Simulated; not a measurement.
# C₂H₁₃GaSi₃: single points with varied inputs, part 2 of 2

Gaussian basis; the settings change from run to run. Earlier steps stand in the parts before.

## 7. CAM-B3LYP/cc-pVDZ

Options: D3(BJ) dispersion.

File in.yaml:

```yaml
crystal:
  periodic: [false, false, false]
  atoms:
    - {symbol: Si, position_ang: [-1.524077, -1.276633, -0.105085]}
    - {symbol: C, position_ang: [0.003673, -1.306298, 0.974420]}
    - {symbol: C, position_ang: [1.343773, -1.289363, 0.229604]}
    - {symbol: Si, position_ang: [1.616888, 0.150698, -0.969937]}
    - {symbol: Si, position_ang: [0.785746, 2.149014, -0.085539]}
    - {symbol: Ga, position_ang: [-1.599900, 1.872735, 0.158287]}
    - {symbol: H, position_ang: [-1.679399, 0.076764, -0.781365]}
    - {symbol: H, position_ang: [-1.418876, -2.219674, -1.248659]}
    - {symbol: H, position_ang: [-2.771787, -1.524767, 0.653477]}
    - {symbol: H, position_ang: [-0.071730, -2.199913, 1.605836]}
    - {symbol: H, position_ang: [-0.070291, -0.454986, 1.660071]}
    - {symbol: H, position_ang: [1.469789, -2.214632, -0.343141]}
    - {symbol: H, position_ang: [2.164305, -1.269673, 0.954709]}
    - {symbol: H, position_ang: [3.062194, 0.197582, -1.329724]}
    - {symbol: H, position_ang: [0.854703, -0.119218, -2.226775]}
    - {symbol: H, position_ang: [1.147886, 3.265526, -1.005191]}
    - {symbol: H, position_ang: [1.452097, 2.410031, 1.225275]}
    - {symbol: H, position_ang: [-2.616654, 2.449200, -0.890830]}
    - {symbol: H, position_ang: [-2.148332, 1.303576, 1.524543]}
basis:
  gaussian: {orbitals: cc-pVDZ}
hamiltonian: {xc: {name: CAM-B3LYP}, dispersion: d3bj}
output: {forces: true}
```

Started as:

```console
$ dft run in.yaml --threads 2 --pin off --events-out ev --progress --plain --max-ram 22528MiB --backend cpu
```

Output (excerpt; [...] marks lines left out):

```text
Functional definition: CAM-B3LYP
  name "CAM-B3LYP"
  cite "Yanai, Tew & Handy, Chem. Phys. Lett. 393, 51 (2004) doi:10.1016/j.cplett.2004.06.011"
  cite "Iikura, Tsuneda, Yanai & Hirao, J. Chem. Phys. 115, 3540 (2001) doi:10.1063/1.1383587"
  cite "Becke, Phys. Rev. A 38, 3098 (1988) doi:10.1103/PhysRevA.38.3098"
  cite "Lee, Yang & Parr, Phys. Rev. B 37, 785 (1988) doi:10.1103/PhysRevB.37.785"
  cite "Vosko, Wilk & Nusair, Can. J. Phys. 58, 1200 (1980) doi:10.1139/p80-159"
[...]
  # Exact exchange under (alpha + beta erf(omega r))/r, Becke's under what is left of 1/r.
[...]
1691 factors; integrals over basis functions are off by at most 1.0e-3 eV
638 factors; integrals over basis functions are off by at most 1.0e-5 eV
[...]
Atom 9 at    -0.071730    -2.199913     1.605836 Å, force    -0.020180    -0.187022     0.140362 eV/Å
Atom 10 at    -0.070291    -0.454986     1.660071 Å, force    -0.011034     0.167147     0.170590 eV/Å
Atom 11 at     1.469789    -2.214632    -0.343141 Å, force     0.034899    -0.223376    -0.123140 eV/Å
Atom 12 at     2.164305    -1.269673     0.954709 Å, force     0.187091    -0.004086     0.163500 eV/Å
Atom 13 at     3.062194     0.197582    -1.329724 Å, force     0.111972     0.007168    -0.018366 eV/Å
Atom 14 at     0.854703    -0.119218    -2.226775 Å, force    -0.053421    -0.029371    -0.086135 eV/Å
Atom 15 at     1.147886     3.265526    -1.005191 Å, force     0.023585     0.082013    -0.065589 eV/Å
Atom 16 at     1.452097     2.410031     1.225275 Å, force     0.042277     0.017734     0.093206 eV/Å
Atom 17 at    -2.616654     2.449200    -0.890830 Å, force     0.020743    -0.009617     0.035670 eV/Å
Atom 18 at    -2.148332     1.303576     1.524543 Å, force     0.008638     0.045918    -0.047812 eV/Å
Dipole moment:     0.087776    -0.455892     0.159657 e Å
```

Wall time 10 s (2 threads of AMD EPYC 7R13, shared host); peak memory 0.85 GiB.

Largest force 0.257 eV/Å, dipole 2.36 D.

## 8. PBEsol/x2c-TZVPPall

Options: coordinates scaled by 1.25.

File in.yaml:

```yaml
crystal:
  periodic: [false, false, false]
  atoms:
    - {symbol: Si, position_ang: [-1.905097, -1.595792, -0.131356]}
    - {symbol: C, position_ang: [0.004591, -1.632872, 1.218025]}
    - {symbol: C, position_ang: [1.679716, -1.611704, 0.287006]}
    - {symbol: Si, position_ang: [2.021111, 0.188372, -1.212421]}
    - {symbol: Si, position_ang: [0.982182, 2.686268, -0.106923]}
    - {symbol: Ga, position_ang: [-1.999875, 2.340919, 0.197859]}
    - {symbol: H, position_ang: [-2.099249, 0.095955, -0.976707]}
    - {symbol: H, position_ang: [-1.773595, -2.774593, -1.560823]}
    - {symbol: H, position_ang: [-3.464733, -1.905959, 0.816847]}
    - {symbol: H, position_ang: [-0.089663, -2.749891, 2.007296]}
    - {symbol: H, position_ang: [-0.087864, -0.568732, 2.075089]}
    - {symbol: H, position_ang: [1.837236, -2.768291, -0.428926]}
    - {symbol: H, position_ang: [2.705381, -1.587091, 1.193386]}
    - {symbol: H, position_ang: [3.827743, 0.246978, -1.662154]}
    - {symbol: H, position_ang: [1.068379, -0.149022, -2.783469]}
    - {symbol: H, position_ang: [1.434857, 4.081908, -1.256488]}
    - {symbol: H, position_ang: [1.815122, 3.012539, 1.531594]}
    - {symbol: H, position_ang: [-3.270817, 3.061500, -1.113537]}
    - {symbol: H, position_ang: [-2.685415, 1.629470, 1.905679]}
basis:
  gaussian: {orbitals: x2c-TZVPPall}
hamiltonian: {xc: {name: PBEsol}}
```

Started as:

```console
$ dft run in.yaml --threads 2 --pin off --events-out ev --progress --plain --max-ram 22528MiB --backend cuda --devices 0, --max-vram 18GiB
```

Output:

```text
Functional definition: PBEsol
  name "PBEsol"
  cite "Perdew et al., Phys. Rev. Lett. 100, 136406 (2008) doi:10.1103/PhysRevLett.100.136406"
  cite "Perdew, Burke & Ernzerhof, Phys. Rev. Lett. 77, 3865 (1996) doi:10.1103/PhysRevLett.77.3865"
  parent pbesol
  exchange = pbesol_x
  correlation = pbesol_c
2395 factors; their error is unknown
mean field evaluation 1: about -78723.5686 eV, gradient 6.6e1 eV
mean field evaluation 2: about -78603.7356 eV, gradient 1.7e2 eV
mean field evaluation 4: about -78732.9463 eV, gradient 1.4e1 eV
mean field evaluation 8: about -78733.7206 eV, gradient 5.7e-1 eV
mean field evaluation 16: about -78733.6542 eV, gradient 1.2e-2 eV
mean field -78733.65424744 eV, -2893.4084260057 hartree, gradient 3.4e-5 eV, S^2 0.000000; 0 other end points of the search recorded, 0 dependent functions left out
reference -78733.65431894 eV, -2893.4084286334 hartree; 49, 49 occupied and 369, 369 virtual orbitals, 2395 factors
Total energy: -78733.65431894 eV, -2893.4084286334 hartree
Relativity: scalar
```

Run time: 2.9 s. Hardware: 1 × H100 (card shared with other runs) with 2 threads of AMD EPYC 7R13, shared host; peak host memory 0.93 GiB.

## 9. r2SCANh/aug-cc-pVTZ

This run has multiplicity 3, density fitting with cc-pVTZ-jkfit, relativity set to scalar.

File in.yaml:

```yaml
crystal:
  periodic: [false, false, false]
  atoms:
    - {symbol: Si, position_ang: [-1.524077, -1.276633, -0.105085]}
    - {symbol: C, position_ang: [0.003673, -1.306298, 0.974420]}
    - {symbol: C, position_ang: [1.343773, -1.289363, 0.229604]}
    - {symbol: Si, position_ang: [1.616888, 0.150698, -0.969937]}
    - {symbol: Si, position_ang: [0.785746, 2.149014, -0.085539]}
    - {symbol: Ga, position_ang: [-1.599900, 1.872735, 0.158287]}
    - {symbol: H, position_ang: [-1.679399, 0.076764, -0.781365]}
    - {symbol: H, position_ang: [-1.418876, -2.219674, -1.248659]}
    - {symbol: H, position_ang: [-2.771787, -1.524767, 0.653477]}
    - {symbol: H, position_ang: [-0.071730, -2.199913, 1.605836]}
    - {symbol: H, position_ang: [-0.070291, -0.454986, 1.660071]}
    - {symbol: H, position_ang: [1.469789, -2.214632, -0.343141]}
    - {symbol: H, position_ang: [2.164305, -1.269673, 0.954709]}
    - {symbol: H, position_ang: [3.062194, 0.197582, -1.329724]}
    - {symbol: H, position_ang: [0.854703, -0.119218, -2.226775]}
    - {symbol: H, position_ang: [1.147886, 3.265526, -1.005191]}
    - {symbol: H, position_ang: [1.452097, 2.410031, 1.225275]}
    - {symbol: H, position_ang: [-2.616654, 2.449200, -0.890830]}
    - {symbol: H, position_ang: [-2.148332, 1.303576, 1.524543]}
basis:
  gaussian: {orbitals: aug-cc-pVTZ, fitting: {mean_field: cc-pVTZ-jkfit}}
magnetization: {spin_polarized: true, initial_magnetization: 2}
hamiltonian: {xc: {name: r2SCANh}, pseudopotentials: {relativity: scalar}}
```

Launched as before.

Output (excerpt; [...] marks lines left out):

```text
Functional definition: r2SCANh
  name "r2SCANh"
  cite "Bursch, Neugebauer, Ehlert & Grimme, J. Chem. Phys. 156, 134105 (2022) doi:10.1063/5.0086040"
  cite "Furness, Kaplan, Ning, Perdew & Sun, J. Phys. Chem. Lett. 11, 8208 (2020) doi:10.1021/acs.jpclett.0c02405"
  cite "Furness, Kaplan, Ning, Perdew & Sun, J. Phys. Chem. Lett. 11, 9248 (2020) doi:10.1021/acs.jpclett.0c03077"
  parent r2scan
[...]
1118 factors; integrals over basis functions are off by at most 7.3e-1 eV
[...]
mean field -78746.47510458 eV, -2893.8795838156 hartree, gradient 5.2e-5 eV, S^2 2.010988; 2 other end points of the search recorded, 0 dependent functions left out
reference -78746.47516059 eV, -2893.8795858737 hartree; 50, 48 occupied and 550, 552 virtual orbitals, 1118 factors
Total energy: -78746.47516059 eV, -2893.8795858737 hartree
Relativity: scalar
```

Run time: 8.6 s. Hardware: 1 × H100 (card shared with other runs) with 2 threads of AMD EPYC 7R13, shared host; peak host memory 1.3 GiB.

⟨S²⟩ 2.011.

## 10. CAM-B3LYP/def2-TZVPP

Options: coordinates scaled by 1.05.

File in.yaml:

```yaml
crystal:
  periodic: [false, false, false]
  atoms:
    - {symbol: Si, position_ang: [-1.600281, -1.340465, -0.110339]}
    - {symbol: C, position_ang: [0.003857, -1.371613, 1.023141]}
    - {symbol: C, position_ang: [1.410962, -1.353831, 0.241085]}
    - {symbol: Si, position_ang: [1.697733, 0.158232, -1.018433]}
    - {symbol: Si, position_ang: [0.825033, 2.256465, -0.089816]}
    - {symbol: Ga, position_ang: [-1.679895, 1.966372, 0.166202]}
    - {symbol: H, position_ang: [-1.763369, 0.080603, -0.820434]}
    - {symbol: H, position_ang: [-1.489820, -2.330658, -1.311092]}
    - {symbol: H, position_ang: [-2.910376, -1.601005, 0.686151]}
    - {symbol: H, position_ang: [-0.075317, -2.309908, 1.686128]}
    - {symbol: H, position_ang: [-0.073805, -0.477735, 1.743075]}
    - {symbol: H, position_ang: [1.543279, -2.325364, -0.360298]}
    - {symbol: H, position_ang: [2.272520, -1.333157, 1.002444]}
    - {symbol: H, position_ang: [3.215304, 0.207462, -1.396210]}
    - {symbol: H, position_ang: [0.897439, -0.125179, -2.338114]}
    - {symbol: H, position_ang: [1.205280, 3.428803, -1.055450]}
    - {symbol: H, position_ang: [1.524702, 2.530533, 1.286539]}
    - {symbol: H, position_ang: [-2.747486, 2.571660, -0.935371]}
    - {symbol: H, position_ang: [-2.255748, 1.368755, 1.600770]}
basis:
  gaussian: {orbitals: def2-TZVPP}
hamiltonian: {xc: {name: CAM-B3LYP}}
```

Same command.

Output (excerpt; [...] marks lines left out):

```text
Functional definition: CAM-B3LYP
  name "CAM-B3LYP"
  cite "Yanai, Tew & Handy, Chem. Phys. Lett. 393, 51 (2004) doi:10.1016/j.cplett.2004.06.011"
  cite "Iikura, Tsuneda, Yanai & Hirao, J. Chem. Phys. 115, 3540 (2001) doi:10.1063/1.1383587"
  cite "Becke, Phys. Rev. A 38, 3098 (1988) doi:10.1103/PhysRevA.38.3098"
  cite "Lee, Yang & Parr, Phys. Rev. B 37, 785 (1988) doi:10.1103/PhysRevB.37.785"
  cite "Vosko, Wilk & Nusair, Can. J. Phys. 58, 1200 (1980) doi:10.1139/p80-159"
[...]
  # Exact exchange under (alpha + beta erf(omega r))/r, Becke's under what is left of 1/r.
[...]
2403 factors; their error is unknown
624 factors; integrals over basis functions are off by at most 1.4e-5 eV
[...]
mean field -78299.33731465 eV, -2877.4475731163 hartree, gradient 7.8e-5 eV, S^2 0.000000; 0 other end points of the search recorded, 0 dependent functions left out
reference -78299.33750692 eV, -2877.4475801820 hartree; 49, 49 occupied and 369, 369 virtual orbitals, 2403 factors
Total energy: -78299.33750692 eV, -2877.4475801820 hartree
```

Run time: 3.3 s. Hardware: 1 × H100 (card shared with other runs) with 2 threads of AMD EPYC 7R13, shared host; peak host memory 0.96 GiB.

## 11. The runs in one table

```csv
level,charge,multiplicity,geometry,functions,energy (eV),time
B2PLYP/6-31G*,0,1,relaxed,148,-78263.181,8.5 s
RPA/def2-TZVP,0,1,relaxed,299,-78691.683,2.7 s
SPW92/6-31G,0,1,"relaxed, point charge",112,-78083.066,1.4 s
B3LYP/def2-TZVPP,0,1,relaxed,418,-78301.592,13 s
wB97X-V/aug-pcseg-2,1,2,relaxed,600,-78281.844,8 s
CAM-B3LYP/cc-pVDZ,0,1,relaxed,174,-78297.774,10 s
PBEsol/x2c-TZVPPall,0,1,scaled,418,-78733.654,2.9 s
r2SCANh/aug-cc-pVTZ,0,3,relaxed,600,-78746.475,8.6 s
CAM-B3LYP/def2-TZVPP,0,1,scaled,418,-78299.338,3.3 s
```

## 12. Results

What follows sums up all 2 parts.

```
                                         quantity                   value
                                             runs                       9
                                         quickest      SPW92/6-31G, 1.4 s
                                          slowest  B3LYP/def2-TZVPP, 13 s
spread of total energies, same state and geometry                428.5 eV
                  dipole, same state and geometry          2.33 to 2.36 D
```

What this shows: B3LYP/def2-TZVPP took 10 times as long as SPW92/6-31G. The jobs differ in tasks and options as well as level. The totals spread over 429 eV; they can't be compared across methods or bases. Some of these runs are scalar-relativistic and others not, which shifts the totals of all-electron atoms past neon by eV; core potentials, where a basis has them, take the core out of the total altogether. At the PBE0-D4/def2-TZVP geometry and in the same state, runs without warnings or point charges leave forces up to 0.33 eV/Å (B3LYP/def2-TZVPP).
